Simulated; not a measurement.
# In2Sb: debugging inputs

The task, for In2Sb: alter the input in ways that users do by mistake, and trace each outcome to its cause.

Computed with an electronic-structure code (DFT r2SCAN, scalar-relativistic, plane waves, PAW for the base; runs at other levels say so in their headings and inputs, unless a step's input says otherwise).

2 further runs of the same task are left out: 1 that didn't finish, 1 set aside as unsound or not needed. Runs told in other sessions of the task aren't counted.

## Step 1: The system as given

It takes space group P6_3/mmc (No. 194, hexagonal). The conventional cell has a = 5.380 Å, b = 5.380 Å, c = 6.723 Å, α = 90.00°, β = 90.00°, γ = 120.00°. Around In (site symmetry -6m2) lie 5 Sb at 3.11 to 3.36 Å and 6 In at 3.53 Å. In (site symmetry -3m) has 8 In at 3.36 to 3.53 Å and 6 Sb at 3.53 Å in its first shell of neighbours. Sb (site symmetry -6m2) is surrounded by 11 In at 3.11 to 3.53 Å.

As a file:

```
CELL_PARAMETERS angstrom
5.37990 0.00000 0.00000
-2.68995 4.65913 0.00000
0.00000 0.00000 6.72255
ATOMIC_POSITIONS crystal
In 0.66667 0.33333 0.25000
In 0.33333 0.66667 0.75000
In 0.00000 0.00000 0.50000
In 0.00000 0.00000 0.00000
Sb 0.66667 0.33333 0.75000
Sb 0.33333 0.66667 0.25000
```

The structure comes from the Materials Project (structure only); it is used as listed.

## Step 2: The base input

Contents of input.yaml:

```yaml
crystal:
  lattice:
    - [5.3799042018, 0.0, 0.0]
    - [-2.6899521009, 4.6591337087, 0.0]
    - [0.0, 0.0, 6.722552]
  atoms:
    - { symbol: In, position: [0.66666667, 0.33333333, 0.25] }
    - { symbol: In, position: [0.33333333, 0.66666667, 0.75] }
    - { symbol: In, position: [0.0, 0.0, 0.5] }
    - { symbol: In, position: [0.0, 0.0, 0.0] }
    - { symbol: Sb, position: [0.66666667, 0.33333333, 0.75] }
    - { symbol: Sb, position: [0.33333333, 0.66666667, 0.25] }
basis:
  ecutwfc: 500
kpoints:
  mp_grid: { grid: [12, 12, 6] }
hamiltonian:
  xc: r2scan
scf:
  occupations: { method: gaussian, width: 0.1 }
output:
  forces: true
  stress: true
  eigenvalues: true
  populations: true
```

It was run beforehand and gave: -5907.5709 eV/atom at zero smearing, pressure -0.89 GPa, largest force 0.000 eV/Å, no gap on the mesh, in 7 SCF cycles and 38 s.

Besides its fault, a trial may differ from the base in small things (no populations, a cap on cycles, a coarser mesh, a wider smearing) that keep it short.

## Step 3: Trial 1: the input is changed

Contents of input.yaml:

```yaml
crystal:
  lattice:
    - [5.3799042018, 0.0, 0.0]
    - [-2.6899521009, 4.6591337087, 0.0]
    - [0.0, 0.0, 6.722552]
  atoms:
    - { symbol: In, position: [0.6666666667, 0.3333333333, 0.25] }
    - { symbol: In, position: [0.3333333333, 0.6666666667, 0.75] }
    - { symbol: In, position: [0.0, 0.0, 0.5] }
    - { symbol: In, position: [0.0, 0.0, 0.0] }
    - { symbol: Sb, position: [0.6666666667, 0.3333333333, 0.75] }
    - { symbol: Sb, position: [0.3333333333, 0.6666666667, 0.25] }
basis:
  ecutwfc: 500
kpoints:
  mp_grid: { grid: [12, 12, 6] }
hamiltonian:
  xc: r2scan
scf:
  occupations: { method: gaussian, width: 0.1 }
  n_extra_bands: 0
output:
  forces: true
  stress: true
  eigenvalues: true
```

The run is started by

```console
dft run input.yaml --threads 1 --pin off --max-ram 2560MiB --backend cpu --events-out ev --progress --plain --runs-dir out
```

Log:

```text
Error: inconsistent input (scf.n_extra_bands, scf.occupations.method): n_bands = 41 leaves no empty band above the 41 bands per channel that the deck's 82 electrons occupy, and the occupations search for the Fermi level (a smearing at a finite width, or tetrahedra): a level found among occupied bands alone can fill a metal as an insulator; raise scf.n_extra_bands until at least 42 bands are solved (omitted, it auto-derives to 50) (see scf.n_extra_bands in the input reference)
```

Run time: 0.15 s. Hardware: 1 thread of Intel Xeon 6975P-C (Granite Rapids), shared host; peak memory 0.1 GiB.

Cause: The program refused the input before any cycle. The fault is no empty bands beside a smearing. A smearing spreads electrons over states above the Fermi level, and these must be among the bands solved. Remedy: more bands, as the default count gives.

## Step 4: Trial 2

Contents of input.yaml:

```yaml
crystal:
  lattice:
    - [5.3799042018, 0.0, 0.0]
    - [-2.6899521009, 4.6591337087, 0.0]
    - [0.0, 0.0, 6.722552]
  atoms:
    - { symbol: In, position: [0.6666666667, 0.3333333333, 0.25] }
    - { symbol: In, position: [0.3333333333, 0.6666666667, 0.75] }
    - { symbol: In, position: [0.0, 0.0, 0.5] }
    - { symbol: In, position: [0.0, 0.0, 0.0] }
    - { symbol: Sb, position: [0.6666666667, 0.3333333333, 0.75] }
    - { symbol: Sb, position: [0.3333333333, 0.6666666667, 0.25] }
basis:
  ecutwfc: 500
kpoints:
  mp_grid: { grid: [12, 12, 6] }
hamiltonian:
  xc: r2scan
  hubbard: { sites: [{ species: Fe, l: d, u_eff: 4.0 }] }
scf:
  occupations: { method: gaussian, width: 0.1 }
output:
  forces: true
  stress: true
  eigenvalues: true
```

The run is started by

```console
dft run input.yaml --threads 1 --pin off --max-ram 2560MiB --backend cpu --events-out ev --progress --plain --runs-dir out
```

Log:

```text
Error: inconsistent input (hamiltonian.hubbard.sites[].species, crystal.atoms): hamiltonian.hubbard: Fe is not a species of this cell
```

It took 0.22 s on 1 thread of Intel Xeon 6975P-C (Granite Rapids), shared host; peak memory 0.11 GiB.

Cause: The program refused the input before any cycle. The fault is a Hubbard U on a species that isn't in the cell. The entry names no atom of the cell. Remedy: the entry removed.

## Step 5: Trial 3: an altered input

Contents of input.yaml:

```yaml
crystal:
  lattice:
    - [5.3799042018, 0.0, 0.0]
    - [-2.6899521009, 4.6591337087, 0.0]
    - [0.0, 0.0, 6.722552]
  atoms:
    - { symbol: In, position: [2.69, 1.553, 1.6806] }
    - { symbol: In, position: [0.0, 3.1061, 5.0419] }
    - { symbol: In, position: [0.0, 0.0, 3.3613] }
    - { symbol: In, position: [0.0, 0.0, 0.0] }
    - { symbol: Sb, position: [2.69, 1.553, 5.0419] }
    - { symbol: Sb, position: [0.0, 3.1061, 1.6806] }
basis:
  ecutwfc: 500
kpoints:
  mp_grid: { grid: [6, 6, 4] }
hamiltonian:
  xc: r2scan
scf:
  occupations: { method: gaussian, width: 0.1 }
  max_iter: 50
output:
  forces: true
  stress: true
  eigenvalues: true
```

The run is started by

```console
dft run input.yaml --threads 1 --pin off --max-ram 2560MiB --backend cpu --events-out ev --progress --plain --runs-dir out
```

Log:

```text
Warning: RAYON_NUM_THREADS=1 ignored (pool sized by the plan → 1); use --threads N
Engine: dft, x86_64-unknown-linux-gnu
Pseudopotentials: kind: paw
Pseudopotential: In, paw, valence charge 13, recommended cutoff 500 eV (meta_gga), In.paw
Pseudopotential: Sb, paw, valence charge 15, recommended cutoff 500 eV (meta_gga), Sb.paw
Functional definition: r2SCAN
  parameter k0 = 0.174
  parameter k1 = 0.065
  parameter a1 = 4.9479
  exchange = r2scan_x(k0 = k0, k1 = k1, a1 = a1)
  correlation = r2scan_c
Crystal: 6 atoms, lattice volume = 168.505 Å³
Basis set: ecut = 500 eV, 4249 PW (Γ), exchange–correlation on 160×160×200 points (64 copies of the dense FFT grid, shifted against one another)
Bands: 50, of which v1, the nominal top of the filled ones, is band 41 counted from 1 (40 counted from 0)
Symmetry: 1 space group operations
Space group: P1 (ITA 1), of the structure as read, at distance tolerance 5.5e-5 Å
k-points: 76 of 144 (time reversal used)
Non-local potential: In, projectors of the file, l = 0: 2, l = 1: 2, l = 2: 2, l = 3: 2
Non-local potential: Sb, projectors of the file, l = 0: 2, l = 1: 2, l = 2: 2, l = 3: 2
PAW form: soft (Blöchl's): semilocal exchange-correlation on the pseudo side does not see the compensation charge
PAW frozen core: In, regenerated for the run's functional (the file was generated under x = pbe(κ = 0.804, μ = 0.2195149727645171), c = pbe(β = 0.06672455060314922))
PAW frozen core: Sb, regenerated for the run's functional (the file was generated under x = pbe(κ = 0.804, μ = 0.2195149727645171), c = pbe(β = 0.06672455060314922))
PAW one-centre angular grid: In, 590 points (default); XC on 289 of its mesh's 2783 points in the sphere
PAW one-centre angular grid: Sb, 590 points (default); XC on 160 Gauss nodes
Initial density: superposition of atomic densities (neutral atoms: chi_scale 0, normalization atom), corrected by the library's trained network
Initial wavefunctions: pseudopotential atomic-orbital guess
Functional: x = r2scan, c = r2scan; τ floored in thin density (d = 2e-4 eV/Å³)
SCF iter   1: F=—  HF=-91280.553061 eV  |F-HF|=—  |Δ(HF+E_count)|=         —  Δρ=5.30e0  dr2=9.51e4  dr2_τ=2.24e4  ethr=1.77e-3  ⟨swp⟩=93.0  Hψ=251713  notcnv=151  defer=2526
preconditioner: auto → Resta (q_TF=auto, 2.420 Å⁻¹)  ε∞=1.0  [insulator: Δε(μ)=0.118 eV  Ē_g=66.197 eV  σ=0.100 eV  W_gap=0.59  n_scr=40 (ndim 8)  ℏωp=4.0 eV  f_vac=0.290  D(μ)=0.27/eV (n_scr^D=0)  ε∞_Penn≈1.0  vacuum switching on, ρ_ref=3.2e-1 e/Å³]
SCF iter   2: F=—  HF=-38073.545007 eV  |F-HF|=—  |Δ(HF+E_count)|=    5.32e4  Δρ=1.44e0  dr2=5.88e3  dr2_τ=8.24e4  ethr=1.77e-3  ⟨swp⟩=27.4  Hψ=109437  notcnv=0  defer=610
SCF iter   3: F=—  HF=-35107.911074 eV  |F-HF|=—  |Δ(HF+E_count)|=    2.97e3  Δρ=8.25e-1  dr2=2.31e3  dr2_τ=1.34e4  ethr=1.77e-3  ⟨swp⟩=25.1  Hψ=66983  notcnv=0  defer=547
SCF iter   4: F=—  HF=-34993.524177 eV  |F-HF|=—  |Δ(HF+E_count)|=    1.14e2  Δρ=8.89e-1  dr2=3.88e3  dr2_τ=2.88e4  ethr=1.77e-3  ⟨swp⟩=40.8  Hψ=106198  notcnv=11  defer=598
SCF iter   5: F=—  HF=-34550.199222 eV  |F-HF|=—  |Δ(HF+E_count)|=    4.43e2  Δρ=2.66e-1  dr2=1.60e2  dr2_τ=2.43e2  ethr=1.77e-3  ⟨swp⟩=21.4  Hψ=51062  notcnv=0  defer=452
SCF iter   6: F=—  HF=-34505.102644 eV  |F-HF|=—  |Δ(HF+E_count)|=    4.51e1  Δρ=1.26e-1  dr2=2.52e1  dr2_τ=1.25e2  ethr=1.77e-3  ⟨swp⟩=13.6  Hψ=23690  notcnv=0  defer=524
SCF iter   7: F=—  HF=-34503.289929 eV  |F-HF|=—  |Δ(HF+E_count)|=    1.81e0  Δρ=5.83e-2  dr2=9.36e0  dr2_τ=1.51e3  ethr=1.77e-3  ⟨swp⟩=10.7  Hψ=17040  notcnv=0  defer=508
SCF iter   8: F=—  HF=-34500.284627 eV  |F-HF|=—  |Δ(HF+E_count)|=    3.01e0  Δρ=2.18e-2  dr2=7.49e-1  dr2_τ=5.59e-2  ethr=1.77e-3  ⟨swp⟩=13.1  Hψ=15743  notcnv=0  defer=345
SCF iter   9: F=—  HF=-34500.448813 eV  |F-HF|=—  |Δ(HF+E_count)|=   1.64e-1  Δρ=6.76e-3  dr2=9.38e-2  dr2_τ=3.96e-3  ethr=9.14e-4  ⟨swp⟩=10.8  Hψ=11145  notcnv=0  defer=327
SCF iter  10: F=—  HF=-34500.474077 eV  |F-HF|=—  |Δ(HF+E_count)|=   2.53e-2  Δρ=2.40e-3  dr2=1.00e-2  dr2_τ=3.41e-4  ethr=1.14e-4  ⟨swp⟩=14.1  Hψ=13568  notcnv=0  defer=228
SCF iter  11: F=—  HF=-34500.476964 eV  |F-HF|=—  |Δ(HF+E_count)|=   2.89e-3  Δρ=8.30e-4  dr2=1.75e-3  dr2_τ=9.16e-5  ethr=1.22e-5  ⟨swp⟩=10.1  Hψ=13559  notcnv=0  defer=183
SCF iter  12: F=—  HF=-34500.477071 eV  |F-HF|=—  |Δ(HF+E_count)|=   1.07e-4  Δρ=3.08e-4  dr2=3.55e-4  dr2_τ=1.77e-5  ethr=2.14e-6  ⟨swp⟩=7.5  Hψ=12180  notcnv=0  defer=171
SCF iter  13: F=—  HF=-34500.477139 eV  |F-HF|=—  |Δ(HF+E_count)|=   6.80e-5  Δρ=1.22e-4  dr2=5.49e-5  dr2_τ=2.15e-6  ethr=4.33e-7  ⟨swp⟩=7.2  Hψ=11635  notcnv=0  defer=160
SCF iter  14: F=—  HF=-34500.477130 eV  |F-HF|=—  |Δ(HF+E_count)|=   8.40e-6  Δρ=5.12e-5  dr2=3.13e-6  dr2_τ=8.15e-8  ethr=6.69e-8  ⟨swp⟩=5.0  Hψ=10385  notcnv=0  defer=155
SCF iter  15: F=—  HF=-34500.477140 eV  |F-HF|=—  |Δ(HF+E_count)|=   9.56e-6  Δρ=2.17e-5  dr2=9.39e-7  dr2_τ=8.69e-8  ethr=3.82e-9  ⟨swp⟩=6.2  Hψ=12178  notcnv=0  defer=154
SCF iter  16: F=—  HF=-34500.477142 eV  |F-HF|=—  |Δ(HF+E_count)|=   1.98e-6  Δρ=6.72e-6  dr2=1.02e-7  dr2_τ=4.39e-9  ethr=1.22e-10  ⟨swp⟩=73.1  Hψ=86304  notcnv=0
SCF iter  17: F=-34500.477142 eV  HF=-34500.477142 eV  |F-HF|=7.50e-8  |Δ(HF+E_count)|=   5.72e-8  Δρ=3.72e-6  dr2=8.59e-8  dr2_τ=2.23e-9  ethr=1.22e-10  ⟨swp⟩=12.6  Hψ=29478  notcnv=0
SCF 1 converged in 17 iterations: F = -34500.477142 eV  dr2 = 8.59e-8
SCF converged after 17 iterations
Free energy (F): -34500.477142 eV
Harris-Foulkes:  -34500.477142 eV  (|F-HF|=7.50e-8)
Internal energy: -34500.466113 eV  (E = F + TS)
E sigma→0 (E₀):  -34500.471627 eV
Entropy (-TS):   -0.011029 eV (-1.838 meV/atom)
Fermi energy:    9.882513 eV
--- Per-component energies (eV) ---
  E_band       = -788.823317
  E_kinetic    = 1432.804770
  E_local      = -13891.589325  (includes V_loc(G=0)·N_el)
  E_nonlocal   = 2471.822786
  E_hartree    = 6076.060810
  E_xc         = -1095.030721
  E_vxc        = -635.830468  (∫ρ·V_xc dr)
  E_paw        = -26041.062267  (= ΣΔE_a)
  E_vpaw       = -2363.153606  (= ΣTr[D̂ρ^β])
  E_aug_tail   = 0.000031  (compensation charges beyond the density's cutoff)
  E_vtau       = 45.020169  (kinetic-family band-sum trace: ∫τ·v_τ [+ j·A + Jᵃ·Aᵃ] dr)
  E_ewald      = -3458.346453
  E_core_change = 4.874257  (= ΣΔE_core)
  E_smearing   = -0.011029  (= −TS)
  E_closure    = 0.000000  (closes the sum)
  Σ components = -34500.477142   (vs F -34500.477142, Δ=0.00e0)
--- Forces (eV/Å), atoms counted from 1 ---
  atom   1  In    -0.22001679    -3.56756718    -5.30864649
  atom   2  In -1833.39641738  3179.47435100  1802.91077588
  atom   3  In     2.23811581    -3.71158644     4.00090237
  atom   4  In  1837.25719787 -3162.63729292 -1802.34026229
  atom   5  Sb    -3.21901639   -17.79704108     6.32225676
  atom   6  Sb    -2.66021347     8.23911659    -5.58565467
  max |Σ_I F_I| component: 6.28e-4 eV/Å
--- Stress (GPa, compression-positive) ---
      499.291907    -853.247884    -488.047109
     -853.247982    1543.318000     843.633331
     -488.047068     843.633152     574.609837
  P = ⅓ Tr σ = 872.4066 GPa (8724.066 kbar)
--- Band table (eV; the first three rows and the last of 76) ---
  k-point 0: bands = ["-32.3127", "-32.1866", "-21.7356", "-21.4497", "-21.3189", "-21.1835", "-20.9921", "-20.9607", "-20.6787", "-20.5382", "-20.3266", "-20.2754", "-19.7359", "-19.4626", "-14.3338", "-10.8230", "-9.3634", "-9.0208", "-8.3940", "-7.9529", "-7.9242", "-7.4266", "-7.1780", "-6.9423", "-6.9326", "-6.1955", "-5.9786", "-5.8943", "-5.8308", "-5.7985", "-3.4459", "-1.5938", "0.6702", "2.6417", "4.0447", "5.5922", "6.8166", "7.0148", "7.1035", "8.0046", "8.7326", "10.6177", "10.7239", "11.3480", "11.3854", "11.6533", "12.4138", "14.0700", "14.3452", "15.1243"]
  k-point 1: bands = ["-32.3118", "-32.1873", "-21.7464", "-21.4430", "-21.3187", "-21.1852", "-20.9926", "-20.9608", "-20.6786", "-20.5384", "-20.3265", "-20.2754", "-19.7402", "-19.4660", "-14.3352", "-10.8301", "-9.3597", "-9.0383", "-8.4449", "-7.9373", "-7.9347", "-7.4207", "-7.1563", "-6.9431", "-6.9345", "-6.1846", "-5.9795", "-5.8941", "-5.8308", "-5.7986", "-3.3804", "-1.7102", "1.1055", "2.7343", "3.7086", "5.2238", "6.4219", "6.8705", "7.0248", "8.0730", "9.0742", "10.2997", "10.8681", "11.1191", "11.7379", "12.3223", "13.0103", "13.6880", "14.3061", "15.7104"]
  k-point 2: bands = ["-32.3108", "-32.1877", "-21.7569", "-21.4364", "-21.3176", "-21.1861", "-20.9931", "-20.9608", "-20.6784", "-20.5385", "-20.3264", "-20.2754", "-19.7433", "-19.4633", "-14.3365", "-10.8363", "-9.3436", "-9.0166", "-8.4911", "-7.9435", "-7.9239", "-7.4144", "-7.1346", "-6.9439", "-6.9362", "-6.1736", "-5.9805", "-5.8937", "-5.8308", "-5.7988", "-3.3100", "-1.8183", "1.8117", "2.8095", "3.0690", "4.7611", "6.4334", "6.7211", "6.9423", "7.8462", "9.6895", "10.1208", "10.7503", "11.0173", "12.4658", "12.6766", "13.4644", "13.5230", "14.5324", "15.0254"]
  k-point 75: bands = ["-32.3116", "-32.1869", "-21.7561", "-21.4363", "-21.3176", "-21.1854", "-20.9930", "-20.9610", "-20.6788", "-20.5350", "-20.3276", "-20.2754", "-19.7452", "-19.4667", "-14.3363", "-10.8273", "-9.3414", "-9.0416", "-8.4898", "-7.9431", "-7.9245", "-7.4136", "-7.1349", "-6.9415", "-6.9361", "-6.1713", "-5.9878", "-5.8965", "-5.8289", "-5.8010", "-3.0082", "-1.7861", "1.8284", "2.2476", "2.7338", "4.0812", "5.5774", "6.0979", "7.2656", "9.1555", "9.6952", "10.4589", "11.8461", "12.2321", "12.5059", "13.6209", "14.2373", "14.5874", "15.1035", "15.1705"]
```

It took 6.9 min on 1 thread of Intel Xeon 6975P-C (Granite Rapids), shared host; peak memory 1.1 GiB.

What went wrong: The run ends without an error, yet its numbers are not those of the crystal and state that were meant. The fault is Cartesian positions typed as fractional ones. The positions, taken modulo the cell, no longer form the crystal. It gives an energy at zero smearing 157 eV per atom above the sound run's, a pressure of 872.4 GPa against -0.9 and a largest force of 4089.12 eV/Å against 0.00. The cure is fractional positions.

(Continued in part 2 of 2.)
